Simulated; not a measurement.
# C2H3BO2: a spread of methods and bases

How do the results and run time of C2H3BO2 respond when the settings are drawn wide?

The runs use an electronic-structure code, Gaussian basis; the settings change from run to run.

## 1. The molecule

The structure was relaxed beforehand with PBE0-D4 in a triple-zeta def2 set.

SMILES `OBC#CO`, 8 atoms, charge 0, spin multiplicity 1.

Atoms are counted from 1 here; the program's logs count them from 0.

Bond lengths: O1–B2 1.357 Å, O1–H6 0.961 Å, B2–C3 1.513 Å, B2–H7 1.195 Å, C3–C4 1.210 Å, C4–O5 1.293 Å, O5–H8 0.965 Å. Angles: B2–O1–H6 112.7°, O1–B2–C3 122.4°, O1–B2–H7 116.6°, C3–B2–H7 121.1°, B2–C3–C4 178.3°, C3–C4–O5 176.1°, C4–O5–H8 110.8°.

## 2. PBE0/aug-pcseg-2

This run has D3(BJ) dispersion.

Contents of in.yaml:

```yaml
crystal:
  periodic: [false, false, false]
  atoms:
    - {symbol: O, position_ang: [0.196204, 2.079243, -0.899880]}
    - {symbol: B, position_ang: [0.909443, 1.029200, -0.420627]}
    - {symbol: C, position_ang: [0.248754, -0.229815, 0.097711]}
    - {symbol: C, position_ang: [-0.248088, -1.249884, 0.519131]}
    - {symbol: O, position_ang: [-0.697950, -2.369152, 0.984954]}
    - {symbol: H, position_ang: [-0.752613, 1.927769, -0.869806]}
    - {symbol: H, position_ang: [2.099312, 1.144286, -0.426025]}
    - {symbol: H, position_ang: [-1.662864, -2.388548, 0.958643]}
basis:
  gaussian: {orbitals: aug-pcseg-2}
hamiltonian: {xc: {name: PBE0}, dispersion: d3bj}
output: {forces: true}
```

Run with:

```sh
> dft run in.yaml --threads 2 --pin off --events-out ev --progress --plain --max-ram 4352MiB
```

Log, cut to the lines that bear on the results:

```text
Functional definition: PBE0
  name "PBE0"
  cite "Adamo & Barone, J. Chem. Phys. 110, 6158 (1999) doi:10.1063/1.478522"
  cite "Perdew, Burke & Ernzerhof, Phys. Rev. Lett. 77, 3865 (1996) doi:10.1103/PhysRevLett.77.3865"
  parent pbe
[...]
1173 factors; their error is unknown
[...]
mean field -6887.35971712 eV, -253.1058011839 hartree, gradient 3.3e-5 eV, S^2 0.000000; 0 other end points of the search recorded, 0 dependent functions left out
[...]
reference -6887.35976646 eV, -253.1058029973 hartree; 18, 18 occupied and 281, 281 virtual orbitals, 1173 factors
Total energy: -6887.46264078 eV, -253.1095835589 hartree
Atom 0 at     0.196204     2.079243    -0.899880 Å, force    -0.104951    -0.055844     0.020315 eV/Å
Atom 1 at     0.909443     1.029200    -0.420627 Å, force     0.003048     0.018695    -0.007835 eV/Å
Atom 2 at     0.248754    -0.229815     0.097711 Å, force    -0.030488    -0.067060     0.027764 eV/Å
Atom 3 at    -0.248088    -1.249884     0.519131 Å, force     0.053616     0.095605    -0.039335 eV/Å
Atom 4 at    -0.697950    -2.369152     0.984954 Å, force    -0.134000     0.002163    -0.005395 eV/Å
Atom 5 at    -0.752613     1.927769    -0.869806 Å, force     0.117786     0.022961    -0.005577 eV/Å
Atom 6 at     2.099312     1.144286    -0.426025 Å, force    -0.025625    -0.005926     0.001427 eV/Å
Atom 7 at    -1.662864    -2.388548     0.958643 Å, force     0.120614    -0.010595     0.008637 eV/Å
Dipole moment:    -0.721911    -0.340185     0.120285 e Å
```

It took 9.5 s on 2 threads of Arm Neoverse V1, shared host; peak memory 0.84 GiB.

Largest force 0.134 eV/Å, dipole 3.88 D.

## 3. B2PLYP/ANO-RCC-VTZP

Set apart from the defaults: atoms shaken by 0.03 Å, a point charge of 2.00 e beside it.

Contents of in.yaml:

```yaml
crystal:
  periodic: [false, false, false]
  atoms:
    - {symbol: O, position_ang: [0.202976, 2.068517, -0.925199]}
    - {symbol: B, position_ang: [0.869035, 1.041641, -0.484442]}
    - {symbol: C, position_ang: [0.306347, -0.193155, 0.076866]}
    - {symbol: C, position_ang: [-0.279282, -1.283229, 0.491860]}
    - {symbol: O, position_ang: [-0.677423, -2.358328, 1.013613]}
    - {symbol: H, position_ang: [-0.726435, 1.937681, -0.893073]}
    - {symbol: H, position_ang: [2.104550, 1.110489, -0.405291]}
    - {symbol: H, position_ang: [-1.647016, -2.393269, 0.968402]}
basis:
  gaussian: {orbitals: ANO-RCC-VTZP, point_charges: [{charge: 2.00, position_ang: [4.694, 0.615, -0.999]}]}
hamiltonian: {xc: {name: B2PLYP}}
output: {forces: true}
```

Launched as before.

Log, cut to the lines that bear on the results:

```text
Functional definition: B2PLYP
  name "B2PLYP"
  cite "Grimme, J. Chem. Phys. 124, 034108 (2006) doi:10.1063/1.2148954"
  cite "Becke, Phys. Rev. A 38, 3098 (1988) doi:10.1103/PhysRevA.38.3098"
  cite "Lee, Yang & Parr, Phys. Rev. B 37, 785 (1988) doi:10.1103/PhysRevB.37.785"
[...]
1144 factors; integrals over basis functions are off by at most 1.5e-3 eV
[...]
mean field -6887.84991758 eV, -253.1238157186 hartree, gradient 8.1e-6 eV, S^2 0.000000; 0 other end points of the search recorded, 0 dependent functions left out
5 core orbitals not correlated: weight in the atoms' cores, before any rotation towards them, 1.000 or more for the frozen orbitals, at most 0.000 for the correlated occupied ones
reference -6887.85012635 eV, -253.1238233910 hartree; 13, 13 occupied and 174, 174 virtual orbitals, 1144 factors
second order -29.61446173 eV of doubles, -0.00000000 eV of singles
[...]
Total energy: -6895.84603102 eV, -253.4176674677 hartree
Relativity: scalar
Atom 0 at     0.202976     2.068517    -0.925199 Å, force     1.204159     1.557573    -0.811332 eV/Å
Atom 1 at     0.869035     1.041641    -0.484442 Å, force    -0.228843    -1.505409     0.930410 eV/Å
Atom 2 at     0.306347    -0.193155     0.076866 Å, force    -2.576310    -5.665618     1.888997 eV/Å
Atom 3 at    -0.279282    -1.283229     0.491860 Å, force     3.556240     6.031278    -2.039751 eV/Å
Atom 4 at    -0.677423    -2.358328     1.013613 Å, force    -0.616624    -0.473733     0.034061 eV/Å
Atom 5 at    -0.726435     1.937681    -0.893073 Å, force    -1.449225     0.070992    -0.036790 eV/Å
Atom 6 at     2.104550     1.110489    -0.405291 Å, force     2.224030    -0.028129    -0.595649 eV/Å
Atom 7 at    -1.647016    -2.393269     0.968402 Å, force    -0.145552    -0.407084     0.214326 eV/Å
Dipole moment:    -1.877018    -0.712429     0.367249 e Å
```

Wall time 33 s (2 threads of Arm Neoverse V1, shared host); peak memory 0.7 GiB.

Largest force 7.293 eV/Å, dipole 9.80 D.

## 4. B3LYP5/pcseg-2

This run has finite nuclei, relativity set to none.

Contents of in.yaml:

```yaml
crystal:
  periodic: [false, false, false]
  atoms:
    - {symbol: O, position_ang: [0.196204, 2.079243, -0.899880]}
    - {symbol: B, position_ang: [0.909443, 1.029200, -0.420627]}
    - {symbol: C, position_ang: [0.248754, -0.229815, 0.097711]}
    - {symbol: C, position_ang: [-0.248088, -1.249884, 0.519131]}
    - {symbol: O, position_ang: [-0.697950, -2.369152, 0.984954]}
    - {symbol: H, position_ang: [-0.752613, 1.927769, -0.869806]}
    - {symbol: H, position_ang: [2.099312, 1.144286, -0.426025]}
    - {symbol: H, position_ang: [-1.662864, -2.388548, 0.958643]}
basis:
  gaussian: {orbitals: pcseg-2, nuclear_model: gaussian}
hamiltonian: {xc: {name: B3LYP5}, pseudopotentials: {relativity: none}}
output: {forces: true}
```

Launched as before.

Log, cut to the lines that bear on the results:

```text
Functional definition: B3LYP5
  name "B3LYP5"
  cite "Stephens, Devlin, Chabalowski & Frisch, J. Phys. Chem. 98, 11623 (1994) doi:10.1021/j100096a001"
  cite "Becke, Phys. Rev. A 38, 3098 (1988) doi:10.1103/PhysRevA.38.3098"
  cite "Lee, Yang & Parr, Phys. Rev. B 37, 785 (1988) doi:10.1103/PhysRevB.37.785"
  cite "Vosko, Wilk & Nusair, Can. J. Phys. 58, 1200 (1980) doi:10.1139/p80-159"
[...]
962 factors; their error is unknown
[...]
mean field -6891.95656732 eV, -253.2747323132 hartree, gradient 2.9e-5 eV, S^2 0.000000; 0 other end points of the search recorded, 0 dependent functions left out
[...]
reference -6891.95682501 eV, -253.2747417831 hartree; 18, 18 occupied and 174, 174 virtual orbitals, 962 factors
Total energy: -6891.95682501 eV, -253.2747417831 hartree
Atom 0 at     0.196204     2.079243    -0.899880 Å, force    -0.072845     0.075577    -0.035156 eV/Å
Atom 1 at     0.909443     1.029200    -0.420627 Å, force     0.219765    -0.086718     0.045664 eV/Å
Atom 2 at     0.248754    -0.229815     0.097711 Å, force    -0.015634    -0.070477     0.029783 eV/Å
Atom 3 at    -0.248088    -1.249884     0.519131 Å, force     0.197801     0.368534    -0.151677 eV/Å
Atom 4 at    -0.697950    -2.369152     0.984954 Å, force    -0.152886    -0.264100     0.108586 eV/Å
Atom 5 at    -0.752613     1.927769    -0.869806 Å, force    -0.039078     0.053580    -0.024607 eV/Å
Atom 6 at     2.099312     1.144286    -0.426025 Å, force    -0.108260    -0.009308    -0.000186 eV/Å
Atom 7 at    -1.662864    -2.388548     0.958643 Å, force    -0.028864    -0.067089     0.027594 eV/Å
Dipole moment:    -0.744300    -0.340994     0.119820 e Å
```

It took 3.6 s on 2 threads of Arm Neoverse V1, shared host; peak memory 0.35 GiB.

Largest force 0.445 eV/Å, dipole 3.97 D.

## 5. SVWN5/def2-mTZVP

Set apart from the defaults: atoms shaken by 0.15 Å, density fitting with def2-universal-jkfit, a point charge of -1.00 e beside it.

Contents of in.yaml:

```yaml
crystal:
  periodic: [false, false, false]
  atoms:
    - {symbol: O, position_ang: [0.254523, 1.983326, -0.947336]}
    - {symbol: B, position_ang: [1.042653, 0.959939, -0.496049]}
    - {symbol: C, position_ang: [0.188981, -0.350344, -0.054533]}
    - {symbol: C, position_ang: [-0.329294, -1.239146, 0.264718]}
    - {symbol: O, position_ang: [-0.560851, -2.263970, 1.015966]}
    - {symbol: H, position_ang: [-0.743860, 1.809184, -0.766738]}
    - {symbol: H, position_ang: [2.022844, 0.958478, -0.351643]}
    - {symbol: H, position_ang: [-1.741216, -2.431695, 0.895769]}
basis:
  gaussian: {orbitals: def2-mTZVP, fitting: {mean_field: def2-universal-jkfit}, point_charges: [{charge: -1.00, position_ang: [5.537, -0.915, -0.342]}]}
hamiltonian: {xc: {name: SVWN5}}
```

Launched as before.

Log:

```text
Functional definition: SVWN5
  name "SVWN5"
  cite "Dirac, Proc. Camb. Phil. Soc. 26, 376 (1930) doi:10.1017/S0305004100016108"
  cite "Slater, Phys. Rev. 81, 385 (1951) doi:10.1103/PhysRev.81.385"
  cite "Vosko, Wilk & Nusair, Can. J. Phys. 58, 1200 (1980) doi:10.1139/p80-159"
  exchange = slater_x
  correlation = vwn5_c
433 factors; integrals over basis functions are off by at most 8.8e-1 eV
mean field evaluation 1: about -6820.6346 eV, gradient 8.4e1 eV
mean field evaluation 2: about -6758.4841 eV, gradient 1.6e2 eV
mean field evaluation 4: about -6833.8333 eV, gradient 2.9e1 eV
mean field evaluation 8: about -6835.4575 eV, gradient 1.5e-1 eV
mean field evaluation 16: about -6835.4587 eV, gradient 9.3e-5 eV
mean field -6835.45866481 eV, -251.1984726913 hartree, gradient 5.9e-6 eV, S^2 0.000000; 0 other end points of the search recorded, 0 dependent functions left out
reference -6835.45870152 eV, -251.1984740404 hartree; 18, 18 occupied and 96, 96 virtual orbitals, 433 factors
Total energy: -6835.45870152 eV, -251.1984740404 hartree
```

Wall time 0.7 s (2 threads of Arm Neoverse V1, shared host).

## 6. RPA/aug-pcseg-2

Set apart from the defaults: atoms shaken by 0.03 Å, a grid of angular degree 11, finite nuclei.

Contents of in.yaml:

```yaml
crystal:
  periodic: [false, false, false]
  atoms:
    - {symbol: O, position_ang: [0.187213, 2.094681, -0.926973]}
    - {symbol: B, position_ang: [0.904366, 1.080472, -0.387965]}
    - {symbol: C, position_ang: [0.244388, -0.238042, 0.132275]}
    - {symbol: C, position_ang: [-0.271552, -1.222749, 0.475767]}
    - {symbol: O, position_ang: [-0.684401, -2.409031, 1.016882]}
    - {symbol: H, position_ang: [-0.699991, 1.990280, -0.888102]}
    - {symbol: H, position_ang: [2.089070, 1.134350, -0.434906]}
    - {symbol: H, position_ang: [-1.637264, -2.380896, 0.968894]}
basis:
  gaussian: {orbitals: aug-pcseg-2, final_grid: {core_spheres: 5, valence_spheres: 4, degree: 11}, nuclear_model: gaussian}
hamiltonian: {xc: {name: PBE0}}
correlation: {method: rpa}
```

Same command.

Log, cut to the lines that bear on the results:

```text
Functional definition: PBE0
  name "PBE0"
  cite "Adamo & Barone, J. Chem. Phys. 110, 6158 (1999) doi:10.1063/1.478522"
  cite "Perdew, Burke & Ernzerhof, Phys. Rev. Lett. 77, 3865 (1996) doi:10.1103/PhysRevLett.77.3865"
  parent pbe
[...]
1871 factors; integrals over basis functions are off by at most 9.7e-4 eV
[...]
mean field -6886.91487511 eV, -253.0894535416 hartree, gradient 4.6e-6 eV, S^2 0.000000; 0 other end points of the search recorded, 0 dependent functions left out
5 core orbitals not correlated: weight in the atoms' cores, before any rotation towards them, 1.000 or more for the frozen orbitals, at most 0.000 for the correlated occupied ones
reference -6855.52516783 eV, -251.9359030759 hartree; 13, 13 occupied and 281, 281 virtual orbitals, 1871 factors
Total energy: -6888.85661443 eV, -253.1608111455 hartree
```

Run time: 14 s. Hardware: 2 threads of Arm Neoverse V1, shared host; peak memory 1.1 GiB.

(Continued in part 2 of 2.)
